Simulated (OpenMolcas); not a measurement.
# Eu³⁺ among point charges: CASSCF levels and susceptibility, part 2 of 2

Aim: the splitting of the states of Eu³⁺ in the field of 6 point charges, its lowest levels with spin-orbit coupling and its magnetic susceptibility.

OpenMolcas 26.06; ANO-RCC-VDZP, DKH2, active space 6 electrons in 7 orbitals (4f), orbitals: highest spin of each parity. Surroundings: 6 point charges of -1 e arranged as a trigonal antiprism (D3d), 2.33 Å from the ion, with a polar angle of 63.5° against the regular 54.74°.

## (6) State interaction with spin-orbit coupling

a.inp

```
&RASSI
NrOfJobIphs=2 7 77
1 2 3 4 5 6 7
1 2 3 4 5 6 7 8 9 10 11 12 13 14 15 16 17 18 19 20 21 22 23 24 25 26 27
28 29 30 31 32 33 34 35 36 37 38 39 40 41 42 43 44 45 46 47 48 49 50 51
52 53 54 55 56 57 58 59 60 61 62 63 64 65 66 67 68 69 70 71 72 73 74 75
76 77
IphNames
JOB001
JOB002
EJob
SpinOrbit
DIPRint=1.0
SOCoupling=1000.0
Subsets=2
Property=9
'ANGMOM' 1 'ANGMOM' 2 'ANGMOM' 3 'MLTPL  1' 1 'MLTPL  1' 2 'MLTPL  1' 3
'AMFI' 1 'AMFI' 2 'AMFI' 3
SOProperty=3
'ANGMOM' 1 'ANGMOM' 2 'ANGMOM' 3
```

The program printed:

```text
SPIN-FREE ENERGIES:
  (Shifted by EMIN (a.u.) =     -10837.6202788272)

 SF State       Relative EMIN(au)   Rel lowest level(eV)    D:o, cm**(-1)      L_eff

     1             0.0000000000        0.0000000000              0.0000         3.0
     2             0.0004310468        0.0117293817             94.6038         3.0
     3             0.0024171946        0.0657752163            530.5129         3.0
     4             0.0024171966        0.0657752710            530.5133         3.0
     5             0.0043869595        0.1193752490            962.8263         3.0
     6             0.0043869603        0.1193752713            962.8265         3.0
     7             0.0050439723        0.1372534795           1107.0240         3.0
     8             0.1128601204        3.0710803280          24769.9333         2.0
     9             0.1128601210        3.0710803440          24769.9334         2.0
    10             0.1136118539        3.0915360395          24934.9198         2.0
    11             0.1136118539        3.0915360395          24934.9198         2.0
    12             0.1137415820        3.0950661198          24963.3918         2.0
    13             0.1284124174        3.4942798894          28183.2680         8.0
    14             0.1284403044        3.4950387330          28189.3885         8.0
    15             0.1284403044        3.4950387330          28189.3885         8.0
    16             0.1285349687        3.4976146788          28210.1649         8.0
    17             0.1285349693        3.4976146968          28210.1650         8.0
    18             0.1286315196        3.5002419637          28231.3553         8.0
    19             0.1291409498        3.5141042657          28343.1624         8.0
    20             0.1291834026        3.5152594635          28352.4797         8.0
    21             0.1291834026        3.5152594635          28352.4797         8.0
    22             0.1292607992        3.5173655323          28369.4662         8.0
    23             0.1292607999        3.5173655513          28369.4664         8.0
    24             0.1299432674        3.5359364396          28519.2507         8.0
    25             0.1299462485        3.5360175585          28519.9050         8.0
    26             0.1299462485        3.5360175585          28519.9050         8.0
    27             0.1300159300        3.5379136883          28535.1983         8.0
    28             0.1300452738        3.5387121759          28541.6385         8.0
    29             0.1300452738        3.5387121759          28541.6385         8.0
    30             0.1339129775        3.6439577538          29390.5014         4.0
    31             0.1339129775        3.6439577538          29390.5014         4.0
    32             0.1345987887        3.6626196262          29541.0195         4.0
    33             0.1346489150        3.6639836340          29552.0210         4.0
    34             0.1352714453        3.6809235465          29688.6506         4.0
    35             0.1352714461        3.6809235687          29688.6508         4.0
    36             0.1358901655        3.6977597793          29824.4440         4.0
    37             0.1358901655        3.6977597793          29824.4440         4.0
    38             0.1361582052        3.7050535123          29883.2719         4.0
    39             0.1549392342        4.2161113454          34005.2313         5.0
    40             0.1549392342        4.2161113454          34005.2313         5.0
Eigenvalues of complex Hamiltonian:
   -----------------------------------
  (Shifted by EMIN (a.u.) =     -10837.6202788272)

 SO State       Relative EMIN(au)   Rel lowest level(eV)    D:o, cm**(-1)     J-value

     1            -0.0156830058        0.0000000000              0.0000         0.5
     2            -0.0151368135        0.0148626498            119.8754         1.1
     3            -0.0132367265        0.0665666494            536.8962         1.0
     4            -0.0132367263        0.0665666551            536.8963         1.0
     5            -0.0108634485        0.1311468341           1057.7706         1.6
     6            -0.0108634481        0.1311468461           1057.7706         1.6
     7            -0.0106416521        0.1371822209           1106.4492         1.9
     8            -0.0101155433        0.1514983717           1221.9168         1.4
     9            -0.0101155418        0.1514984110           1221.9171         1.4
    10            -0.0067308730        0.2435999409           1964.7660         2.9
    11            -0.0065890630        0.2474587885           1995.8897         1.6
    12            -0.0065468369        0.2486078195           2005.1573         2.8
    13            -0.0065468365        0.2486078293           2005.1574         2.8
    14            -0.0064831487        0.2503408639           2019.1352         1.8
    15            -0.0061914787        0.2582776083           2083.1494         2.3
    16            -0.0061914780        0.2582776268           2083.1495         2.3
    17            -0.0025683584        0.3568677344           2878.3324         2.0
    18            -0.0025683585        0.3568677328           2878.3324         2.0
    19            -0.0019058773        0.3748947636           3023.7302         3.3
    20            -0.0015615384        0.3842647029           3099.3038         2.8
    21            -0.0015301910        0.3851177089           3106.1838         3.6
    22            -0.0015301906        0.3851177198           3106.1839         3.6
    23            -0.0013962148        0.3887633873           3135.5882         3.7
    24            -0.0013962142        0.3887634036           3135.5883         3.7
    25            -0.0013032977        0.3912917910           3155.9811         3.6
    26             0.0018644746        0.4774912644           3851.2268         1.9
    27             0.0018644746        0.4774912647           3851.2268         1.9
    28             0.0030792968        0.5105482611           4117.8494         3.3
    29             0.0030792968        0.5105482606           4117.8494         3.3
    30             0.0035778077        0.5241134334           4227.2599         4.1
    31             0.0035858288        0.5243316983           4229.0204         4.1
    32             0.0040276134        0.5363532713           4325.9809         4.6
    33             0.0040276144        0.5363532976           4325.9811         4.6
    34             0.0042901898        0.5434983378           4383.6097         4.8
    35             0.0042901901        0.5434983466           4383.6098         4.8
    36             0.0043643707        0.5455169032           4399.8906         4.9
    37             0.0067135618        0.6094416509           4915.4784         2.1
    38             0.0067149709        0.6094799928           4915.7877         2.1
    39             0.0079030541        0.6418093861           5176.5418         3.6
    40             0.0079030541        0.6418093855           5176.5418         3.6
    41             0.0090137359        0.6720325759           5420.3083         4.6
Weights of the five most important spin-orbit-free states for each spin-orbit state.

 SO State  Total energy (au)           Spin-free states, spin, and weights
 -------------------------------------------------------------------------------------------------------
    1        -0.015683       1 3.0  0.3005    2 3.0  0.2943    3 3.0  0.1099    4 3.0  0.1099    5 3.0  0.0508
    2        -0.015137       1 3.0  0.3746    2 3.0  0.3700    3 3.0  0.0905    4 3.0  0.0905    5 3.0  0.0152
    3        -0.013237       1 3.0  0.2099    2 3.0  0.1944    6 3.0  0.1593    3 3.0  0.1513    4 3.0  0.1468
    4        -0.013237       1 3.0  0.2099    2 3.0  0.1944    5 3.0  0.1593    4 3.0  0.1513    3 3.0  0.1468
    5        -0.010863       4 3.0  0.2186    3 3.0  0.1869    1 3.0  0.1617    5 3.0  0.1228    6 3.0  0.1076
    6        -0.010863       3 3.0  0.2186    4 3.0  0.1869    1 3.0  0.1617    6 3.0  0.1228    5 3.0  0.1076
    7        -0.010642       7 3.0  0.1998    1 3.0  0.1872    6 3.0  0.1683    5 3.0  0.1683    2 3.0  0.1474
    8        -0.010116       3 3.0  0.3158    2 3.0  0.1676    1 3.0  0.1416    5 3.0  0.1119    6 3.0  0.1049
    9        -0.010116       4 3.0  0.3158    2 3.0  0.1676    1 3.0  0.1416    6 3.0  0.1119    5 3.0  0.1049
   10        -0.006731       3 3.0  0.2409    4 3.0  0.2409    5 3.0  0.1353    6 3.0  0.1353    2 3.0  0.1256
   11        -0.006589       1 3.0  0.3908    3 3.0  0.1768    4 3.0  0.1768    6 3.0  0.0845    5 3.0  0.0845
   12        -0.006547       5 3.0  0.2397    4 3.0  0.1739    3 3.0  0.1730    7 3.0  0.1472    1 3.0  0.1239
```

These steps took 51 s in all on 1 thread of Arm Neoverse V2, shared host.

Spin-free states, with their symmetry labels:

```csv
state,degeneracy,E (cm-1),free-ion L (%)
7A2,1,0,F (100)
7A1,1,95,F (100)
7E,2,531,F (100)
7E,2,963,F (100)
7A2,1,1107,F (100)
5E,2,24770,D (100)
5E,2,24935,D (100)
5A1,1,24963,D (100)
5A1,1,28183,L (100)
5E,2,28189,L (100)
5E,2,28210,L (100)
5A2,1,28231,L (100)
5A1,1,28343,L (100)
5E,2,28352,L (100)
5E,2,28369,L (100)
5A2,1,28519,L (100)
5E,2,28520,L (100)
5A1,1,28535,L (100)
5E,2,28542,L (100)
5E,2,29391,G (100)
5A1,1,29541,G (100)
5A2,1,29552,G (100)
5E,2,29689,G (100)
5E,2,29824,G (100)
```

With spin-orbit coupling:

```
E (cm-1)  Degeneracy  Label  2S+1     J  abs mJ (%)                g
     0.0           1     A1     7  0.55     0 (100)                 
   119.9           1     A2     7  1.09     0 (100)                 
   536.9           2      E     7  1.33     1 (100)   0.00 0.00 0.45
    1058           2      E     7  1.96      1 (85)   0.00 0.00 3.37
    1106           1     A1     7  1.91      0 (99)                 
    1222           2      E     7  2.17      2 (85)   0.00 0.00 2.59
    1965           1     A2     7  3.00      0 (89)                 
    1996           1     A1     7  3.14      3 (98)                 
    2005           2      E     7  2.98      1 (99)   0.00 0.00 2.98
    2019           1     A2     7  3.12      3 (89)                 
    2083           2      E     7  2.95      2 (99)   0.00 0.00 6.59
    2878           2      E     7  4.08      4 (91)  0.00 0.00 10.35
    3024           1     A1     7  3.95      3 (58)                 
    3099           1     A2     7  3.98     3 (100)                 
    3106           2      E     7  3.98      2 (61)   0.00 0.00 2.40
    3136           2      E     7  3.99      1 (58)   0.00 0.00 0.01
    3156           1     A1     7  4.00      0 (58)                 
    3851           2      E     7  5.03      5 (98)  0.00 0.00 14.50
    4118           2      E     7  4.99      4 (96)  0.00 0.00 11.85
    4227           1     A1     7  5.00      3 (97)                 
    4229           1     A2     7  5.00      3 (91)                 
    4326           2      E     7  4.98      2 (94)   0.00 0.00 6.24
    4384           2      E     7  4.98      1 (93)   0.00 0.00 3.22
    4400           1     A2     7  4.99      0 (93)
```

The table of states holds 24 of 56 computed; the rest, higher up, is left out. Principal g values are given for doublets only; a zero marks a field direction without first-order Zeeman splitting.

Powder χT (cm³ K/mol): 0.02 at 2 K, 0.06 at 5 K, 0.12 at 10 K, 0.23 at 20 K, 0.55 at 50 K, 0.90 at 100 K, 1.10 at 150 K, 1.25 at 200 K, 1.37 at 250 K, 1.47 at 300 K.

## (7) Outcome

This closing draws on all 2 parts.

| quantity | value |
| --- | --- |
| method | CASSCF |
| spin-free ground state | 7A2, 1-fold in its orbital part |
| first state of the same spin within the active space | 7A1 at 94.6 cm⁻¹ |
| lowest level | 1-fold A1 |
| next level | 119.9 cm⁻¹ |
| χT at 300 K | 1.47 cm³ K/mol |
| effective moment at 300 K | 3.43 μB |

In words: The spin-free ground state (7A2) comes to 100 % from free-ion F terms and keeps the highest spin of the shell. The quintets, triplets rest on orbitals optimised for another spin in at least one step, which raises them against the optimised states. Not all states of the active space went into the spin-orbit step. High states of lower spin are left out of the spin-orbit mixing, and CASSCF puts spin-flip levels too high. This is an electrostatic model: the charges have no orbitals.
